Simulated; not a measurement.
# C₇H₁₂O₂: one molecule under many settings

Aim: run C₇H₁₂O₂ under a spread of inputs, and see what each costs and gives.

Computed with an electronic-structure code, Gaussian basis. Level: the settings change from run to run.

**1. The molecule**

The geometry comes from an earlier relaxation with PBE0-D4 in a triple-zeta def2 set; it is a stationary point, not always the lowest conformer.

SMILES `CC(=O)CC(=O)C(C)C`, 21 atoms, charge 0, spin multiplicity 1.

Atoms are counted from 1 here; the program's logs count them from 0.

Bond lengths: C1–C2 1.498 Å, C1–H10 1.088 Å, C1–H11 1.094 Å, C1–H12 1.094 Å, C2–O3 1.205 Å, C2–C4 1.523 Å, C4–C5 1.523 Å, C4–H13 1.089 Å, C4–H14 1.090 Å, C5–O6 1.205 Å, C5–C7 1.512 Å, C7–C8 1.517 Å, C7–C9 1.531 Å, C7–H15 1.097 Å, C8–H16 1.091 Å, C8–H17 1.091 Å, C8–H18 1.092 Å, C9–H19 1.092 Å and more. Angles: C2–C1–H10 110.4°, C2–C1–H11 109.8°, C2–C1–H12 109.2°, H10–C1–H11 110.9°, H10–C1–H12 109.7°, H11–C1–H12 106.7°, C1–C2–O3 123.4°, C1–C2–C4 115.9°, O3–C2–C4 120.7°, C2–C4–C5 106.8°, C2–C4–H13 108.1°, C2–C4–H14 110.9°, C5–C4–H13 111.3°, C5–C4–H14 108.4°, H13–C4–H14 111.3°, C4–C5–O6 120.5°, C4–C5–C7 116.1°, O6–C5–C7 123.3° and more.

As a file:

```
C    -1.4712    2.0526   -1.8778
C    -0.8212    0.7039   -1.8213
O    -1.3413   -0.3002   -2.2373
C     0.5436    0.6514   -1.1482
C     0.2918    0.4477    0.3396
O     0.1042    1.3925    1.0641
C     0.2539   -0.9861    0.8174
C    -0.5145   -1.1224    2.1177
C     1.6910   -1.4954    0.9542
H    -2.5011    1.9642   -2.2178
H    -1.4242    2.5271   -0.8936
H    -0.9105    2.6945   -2.5642
H     1.0987   -0.1839   -1.5735
H     1.0795    1.5914   -1.2804
H    -0.2378   -1.5641    0.0249
H    -0.0498   -0.5259    2.9047
H    -1.5446   -0.7789    2.0079
H    -0.5329   -2.1662    2.4384
H     1.6857   -2.5487    1.2411
H     2.2539   -1.4071    0.0225
H     2.2222   -0.9359    1.7282
```

**2. rPW86-PBE/cc-pVDZ**

Input file in.yaml:

```yaml
crystal:
  periodic: [false, false, false]
  atoms:
    - {symbol: C, position_ang: [-1.471168, 2.052601, -1.877761]}
    - {symbol: C, position_ang: [-0.821244, 0.703927, -1.821324]}
    - {symbol: O, position_ang: [-1.341285, -0.300175, -2.237288]}
    - {symbol: C, position_ang: [0.543599, 0.651357, -1.148214]}
    - {symbol: C, position_ang: [0.291775, 0.447684, 0.339629]}
    - {symbol: O, position_ang: [0.104162, 1.392483, 1.064124]}
    - {symbol: C, position_ang: [0.253875, -0.986069, 0.817364]}
    - {symbol: C, position_ang: [-0.514521, -1.122442, 2.117722]}
    - {symbol: C, position_ang: [1.690976, -1.495371, 0.954209]}
    - {symbol: H, position_ang: [-2.501124, 1.964234, -2.217837]}
    - {symbol: H, position_ang: [-1.424165, 2.527139, -0.893565]}
    - {symbol: H, position_ang: [-0.910496, 2.694535, -2.564175]}
    - {symbol: H, position_ang: [1.098741, -0.183862, -1.573501]}
    - {symbol: H, position_ang: [1.079520, 1.591438, -1.280445]}
    - {symbol: H, position_ang: [-0.237774, -1.564087, 0.024873]}
    - {symbol: H, position_ang: [-0.049772, -0.525922, 2.904653]}
    - {symbol: H, position_ang: [-1.544575, -0.778888, 2.007905]}
    - {symbol: H, position_ang: [-0.532853, -2.166221, 2.438409]}
    - {symbol: H, position_ang: [1.685745, -2.548656, 1.241099]}
    - {symbol: H, position_ang: [2.253946, -1.407067, 0.022501]}
    - {symbol: H, position_ang: [2.222239, -0.935939, 1.728224]}
basis:
  gaussian: {orbitals: cc-pVDZ}
hamiltonian: {xc: {name: rPW86-PBE}}
output: {forces: true}
```

Started as:

```
> dft run in.yaml --threads 5 --pin off --events-out ev --progress --plain --max-ram 66560MiB --backend cpu
```

Log (excerpt; [...] marks lines left out):

```text
Functional definition: rPW86-PBE
  name "rPW86-PBE"
  cite "Murray, Lee & Langreth, J. Chem. Theory Comput. 5, 2754 (2009) doi:10.1021/ct900365q"
  cite "Perdew, Burke & Ernzerhof, Phys. Rev. Lett. 77, 3865 (1996) doi:10.1103/PhysRevLett.77.3865"
  parent pbe
[...]
2226 factors; their error is unknown
[...]
mean field -11573.94174583 eV, -425.3345140598 hartree, gradient 2.9e-5 eV, S^2 0.000000; 0 other end points of the search recorded, 0 dependent functions left out
[...]
reference -11573.94186919 eV, -425.3345185933 hartree; 35, 35 occupied and 151, 151 virtual orbitals, 2226 factors
Total energy: -11573.94186919 eV, -425.3345185933 hartree
Atom 0 at    -1.471168     2.052601    -1.877761 Å, force    -0.016896     0.068943     0.033866 eV/Å
Atom 1 at    -0.821244     0.703927    -1.821324 Å, force     0.525836     0.953672     0.275388 eV/Å
Atom 2 at    -1.341285    -0.300175    -2.237288 Å, force    -0.852133    -1.609240    -0.640005 eV/Å
Atom 3 at     0.543599     0.651357    -1.148214 Å, force     0.137860     0.032603    -0.065808 eV/Å
Atom 4 at     0.291775     0.447684     0.339629 Å, force     0.289650    -0.892932    -0.755832 eV/Å
Atom 5 at     0.104162     1.392483     1.064124 Å, force    -0.347218     1.519818     1.209724 eV/Å
Atom 6 at     0.253875    -0.986069     0.817364 Å, force    -0.021287    -0.062562     0.017757 eV/Å
Atom 7 at    -0.514521    -1.122442     2.117722 Å, force     0.000837    -0.059190    -0.016500 eV/Å
Atom 8 at     1.690976    -1.495371     0.954209 Å, force    -0.043801    -0.042292    -0.021536 eV/Å
Atom 9 at    -2.501124     1.964234    -2.217837 Å, force    -0.466883    -0.023663    -0.159444 eV/Å
Atom 10 at    -1.424165     2.527139    -0.893565 Å, force     0.027759     0.245048     0.426597 eV/Å
Atom 11 at    -0.910496     2.694535    -2.564175 Å, force     0.226301     0.319954    -0.288380 eV/Å
Atom 12 at     1.098741    -0.183862    -1.573501 Å, force     0.237302    -0.346061    -0.207831 eV/Å
Atom 13 at     1.079520     1.591438    -1.280445 Å, force     0.241343     0.398975    -0.044459 eV/Å
Atom 14 at    -0.237774    -1.564087     0.024873 Å, force    -0.205737    -0.264107    -0.349509 eV/Å
Atom 15 at    -0.049772    -0.525922     2.904653 Å, force     0.190373     0.279376     0.364724 eV/Å
Atom 16 at    -1.544575    -0.778888     2.007905 Å, force    -0.463387     0.149565    -0.022071 eV/Å
Atom 17 at    -0.532853    -2.166221     2.438409 Å, force    -0.029226    -0.452945     0.171031 eV/Å
Atom 18 at     1.685745    -2.548656     1.241099 Å, force     0.035431    -0.484187     0.132921 eV/Å
Atom 19 at     2.253946    -1.407067     0.022501 Å, force     0.271952     0.027553    -0.407014 eV/Å
Atom 20 at     2.222239    -0.935939     1.728224 Å, force     0.261924     0.241671     0.346381 eV/Å
Dipole moment:     0.267953     0.010762    -0.070023 e Å
```

It took 7 s on 5 threads of AMD EPYC 7R13, shared host.

Largest force 1.973 eV/Å, dipole 1.33 D.

**3. B2PLYP/6-31G**

Options: a point charge of 1.00 e beside it.

in.yaml, as its differences from that of step 2:

```diff
@@ -25,4 +25,4 @@
 basis:
-  gaussian: {orbitals: cc-pVDZ}
-hamiltonian: {xc: {name: rPW86-PBE}}
+  gaussian: {orbitals: 6-31G, point_charges: [{charge: 1.00, position_ang: [6.653, 0.333, 0.024]}]}
+hamiltonian: {xc: {name: B2PLYP}}
 output: {forces: true}
```

Launched as before.

Log (excerpt; [...] marks lines left out):

```text
Functional definition: B2PLYP
  name "B2PLYP"
  cite "Grimme, J. Chem. Phys. 124, 034108 (2006) doi:10.1063/1.2148954"
  cite "Becke, Phys. Rev. A 38, 3098 (1988) doi:10.1103/PhysRevA.38.3098"
  cite "Lee, Yang & Parr, Phys. Rev. B 37, 785 (1988) doi:10.1103/PhysRevB.37.785"
[...]
1423 factors; integrals over basis functions are off by at most 1.8e-4 eV
[...]
mean field -11520.69250188 eV, -423.3776404381 hartree, gradient 5.2e-6 eV, S^2 0.000000; 0 other end points of the search recorded, 0 dependent functions left out
9 core orbitals not correlated: weight in the atoms' cores, before any rotation towards them, 1.000 or more for the frozen orbitals, at most 0.000 for the correlated occupied ones
reference -11520.69265380 eV, -423.3776460213 hartree; 26, 26 occupied and 70, 70 virtual orbitals, 1423 factors
second order -30.14049332 eV of doubles, -0.00000000 eV of singles
[...]
Atom 11 at    -0.910496     2.694535    -2.564175 Å, force    -0.023632     0.101716    -0.099976 eV/Å
Atom 12 at     1.098741    -0.183862    -1.573501 Å, force     0.087265    -0.050619    -0.058583 eV/Å
Atom 13 at     1.079520     1.591438    -1.280445 Å, force     0.057186     0.082989    -0.096044 eV/Å
Atom 14 at    -0.237774    -1.564087     0.024873 Å, force    -0.057912    -0.088611    -0.028210 eV/Å
Atom 15 at    -0.049772    -0.525922     2.904653 Å, force     0.022184     0.062808     0.089069 eV/Å
Atom 16 at    -1.544575    -0.778888     2.007905 Å, force    -0.081057     0.012568     0.002405 eV/Å
Atom 17 at    -0.532853    -2.166221     2.438409 Å, force    -0.038061    -0.084006     0.045022 eV/Å
Atom 18 at     1.685745    -2.548656     1.241099 Å, force     0.026067    -0.095505     0.032612 eV/Å
Atom 19 at     2.253946    -1.407067     0.022501 Å, force     0.050974    -0.008971    -0.186859 eV/Å
Atom 20 at     2.222239    -0.935939     1.728224 Å, force     0.037059     0.078329     0.159670 eV/Å
Dipole moment:     0.113769     0.007842    -0.082226 e Å
```

It took 9 s on 5 threads of AMD EPYC 7R13, shared host.

Largest force 3.611 eV/Å, dipole 0.68 D.

**4. BLYP/cc-pVDZ**

in.yaml, as its differences from that of step 3:

```diff
@@ -25,4 +25,4 @@
 basis:
-  gaussian: {orbitals: 6-31G, point_charges: [{charge: 1.00, position_ang: [6.653, 0.333, 0.024]}]}
-hamiltonian: {xc: {name: B2PLYP}}
+  gaussian: {orbitals: cc-pVDZ}
+hamiltonian: {xc: {name: BLYP}}
 output: {forces: true}
```

The command is unchanged.

Log (excerpt; [...] marks lines left out):

```text
Functional definition: BLYP
  name "BLYP"
  cite "Becke, Phys. Rev. A 38, 3098 (1988) doi:10.1103/PhysRevA.38.3098"
  cite "Lee, Yang & Parr, Phys. Rev. B 37, 785 (1988) doi:10.1103/PhysRevB.37.785"
[...]
2226 factors; their error is unknown
[...]
mean field -11544.41075246 eV, -424.2492700704 hartree, gradient 5.9e-5 eV, S^2 0.000000; 0 other end points of the search recorded, 0 dependent functions left out
[...]
reference -11544.41112522 eV, -424.2492837690 hartree; 35, 35 occupied and 151, 151 virtual orbitals, 2226 factors
Total energy: -11544.41112522 eV, -424.2492837690 hartree
Atom 0 at    -1.471168     2.052601    -1.877761 Å, force    -0.069843     0.132995     0.031989 eV/Å
Atom 1 at    -0.821244     0.703927    -1.821324 Å, force     0.515238     0.930301     0.235795 eV/Å
Atom 2 at    -1.341285    -0.300175    -2.237288 Å, force    -0.903409    -1.692599    -0.683031 eV/Å
[...]
Atom 11 at    -0.910496     2.694535    -2.564175 Å, force     0.258766     0.368609    -0.336771 eV/Å
Atom 12 at     1.098741    -0.183862    -1.573501 Å, force     0.263550    -0.369979    -0.232177 eV/Å
Atom 13 at     1.079520     1.591438    -1.280445 Å, force     0.273840     0.442619    -0.054968 eV/Å
Atom 14 at    -0.237774    -1.564087     0.024873 Å, force    -0.224965    -0.296568    -0.369457 eV/Å
Atom 15 at    -0.049772    -0.525922     2.904653 Å, force     0.206920     0.307174     0.416320 eV/Å
Atom 16 at    -1.544575    -0.778888     2.007905 Å, force    -0.530267     0.167730    -0.021739 eV/Å
Atom 17 at    -0.532853    -2.166221     2.438409 Å, force    -0.036923    -0.517435     0.196139 eV/Å
Atom 18 at     1.685745    -2.548656     1.241099 Å, force     0.043348    -0.550352     0.150169 eV/Å
Atom 19 at     2.253946    -1.407067     0.022501 Å, force     0.310294     0.024535    -0.449794 eV/Å
Atom 20 at     2.222239    -0.935939     1.728224 Å, force     0.303067     0.268575     0.391061 eV/Å
Dipole moment:     0.269797     0.009592    -0.071475 e Å
```

It took 3.6 s on 5 threads of AMD EPYC 7R13, shared host.

Largest force 2.075 eV/Å, dipole 1.34 D.

**5. wB97X/def2-TZVPP**

This run has charge +1, multiplicity 2, restricted open-shell orbitals, density fitting with cc-pVTZ-jkfit, the search for lower states set to off.

in.yaml, as its differences from that of step 4:

```diff
@@ -25,4 +25,7 @@
 basis:
-  gaussian: {orbitals: cc-pVDZ}
-hamiltonian: {xc: {name: BLYP}}
+  gaussian: {orbitals: def2-TZVPP, fitting: {mean_field: cc-pVTZ-jkfit}}
+total_charge: 1
+magnetization: {spin_polarized: false, initial_magnetization: 1}
+hamiltonian: {xc: {name: wB97X}}
+scf: {lower_state_search: off}
 output: {forces: true}
```

Started as:

```
> dft run in.yaml --threads 5 --pin off --events-out ev --progress --plain --max-ram 66560MiB --backend cuda --devices 0, --max-vram 37GiB
```

Log (excerpt; [...] marks lines left out):

```text
Functional definition: wB97X
  name "wB97X"
  cite "Chai & Head-Gordon, J. Chem. Phys. 128, 084106 (2008) doi:10.1063/1.2834918"
  cite "Becke, J. Chem. Phys. 107, 8554 (1997) doi:10.1063/1.475007"
[...]
  # The coefficients of nought are those of the uniform gas.
[...]
      + exact_x_lr(omega)
[...]
      + integral(e_c_pw_opposite_spin*poly(b97_u_opposite, 1, cos1, cos2, cos3, cos4))
[...]
1071 factors; integrals over basis functions are off by at most 6.9e-1 eV
1071 factors; integrals over basis functions are off by at most 3.7e-7 eV
[...]
mean field -11541.22896321 eV, -424.1323414721 hartree, gradient 2.5e-6 eV, S^2 0.750000; 0 other end points of the search recorded, 0 dependent functions left out
[...]
reference -11541.22892169 eV, -424.1323399460 hartree; 35, 34 occupied and 412, 413 virtual orbitals, 1071 factors
Total energy: -11541.22892169 eV, -424.1323399460 hartree
[...]
Atom 13 at     1.079520     1.591438    -1.280445 Å, force    -0.016689    -0.015254    -0.048321 eV/Å
Atom 14 at    -0.237774    -1.564087     0.024873 Å, force    -0.005532     0.353283    -0.161134 eV/Å
Atom 15 at    -0.049772    -0.525922     2.904653 Å, force     0.023985    -0.100464     0.031143 eV/Å
Atom 16 at    -1.544575    -0.778888     2.007905 Å, force     0.015881    -0.098879     0.028744 eV/Å
Atom 17 at    -0.532853    -2.166221     2.438409 Å, force     0.044609     0.099550    -0.148066 eV/Å
Atom 18 at     1.685745    -2.548656     1.241099 Å, force    -0.230440     0.097759    -0.030088 eV/Å
Atom 19 at     2.253946    -1.407067     0.022501 Å, force    -0.010711    -0.076007     0.073144 eV/Å
Atom 20 at     2.222239    -0.935939     1.728224 Å, force    -0.018253    -0.100094    -0.017520 eV/Å
Dipole moment:     0.518489     0.205621     0.231139 e Å
Checks for a lower state left out: stability, starts, cluster_reference, orbital_swaps, neighbouring_geometries, increment
```

It took 27 s on 1 × H100 (card shared with other runs) with 5 threads of AMD EPYC 7R13, shared host.

Largest force 2.072 eV/Å.

**6. wB97/aug-cc-pVTZ**

Set apart from the defaults: a grid of angular degree 47, a point charge of 2.00 e beside it, high accuracy.

in.yaml, as its differences from that of step 5:

```diff
@@ -25,7 +25,4 @@
 basis:
-  gaussian: {orbitals: def2-TZVPP, fitting: {mean_field: cc-pVTZ-jkfit}}
-total_charge: 1
-magnetization: {spin_polarized: false, initial_magnetization: 1}
-hamiltonian: {xc: {name: wB97X}}
-scf: {lower_state_search: off}
-output: {forces: true}
+  gaussian: {orbitals: aug-cc-pVTZ, final_grid: {core_spheres: 20, valence_spheres: 16, degree: 47}, point_charges: [{charge: 2.00, position_ang: [4.776, 0.825, -0.369]}]}
+hamiltonian: {xc: {name: wB97}}
+accuracy: high
```

Same command.

Log (excerpt; [...] marks lines left out):

```text
Functional definition: wB97
  name "wB97"
  cite "Chai & Head-Gordon, J. Chem. Phys. 128, 084106 (2008) doi:10.1063/1.2834918"
  cite "Becke, J. Chem. Phys. 107, 8554 (1997) doi:10.1063/1.475007"
[...]
  # The coefficients of nought are those of the uniform gas.
[...]
      + integral(e_c_pw_opposite_spin*poly(b97_u_opposite, 1, cos1, cos2, cos3, cos4))
10293 factors; integrals over basis functions are off by at most 1.3e-8 eV
1813 factors; integrals over basis functions are off by at most 2.6e-9 eV
[...]
mean field -11554.64857655 eV, -424.6255031661 hartree, gradient 6.7e-8 eV, S^2 0.000000; 0 other end points of the search recorded, 0 dependent functions left out
reference -11554.64857475 eV, -424.6255030998 hartree; 35, 35 occupied and 655, 655 virtual orbitals, 10293 factors
Total energy: -11554.64857475 eV, -424.6255030998 hartree
```

Wall time 43 s (1 × H100 (card shared with other runs) with 5 threads of AMD EPYC 7R13, shared host); peak host memory 2.9 GiB.

[end of part 1 of 2]
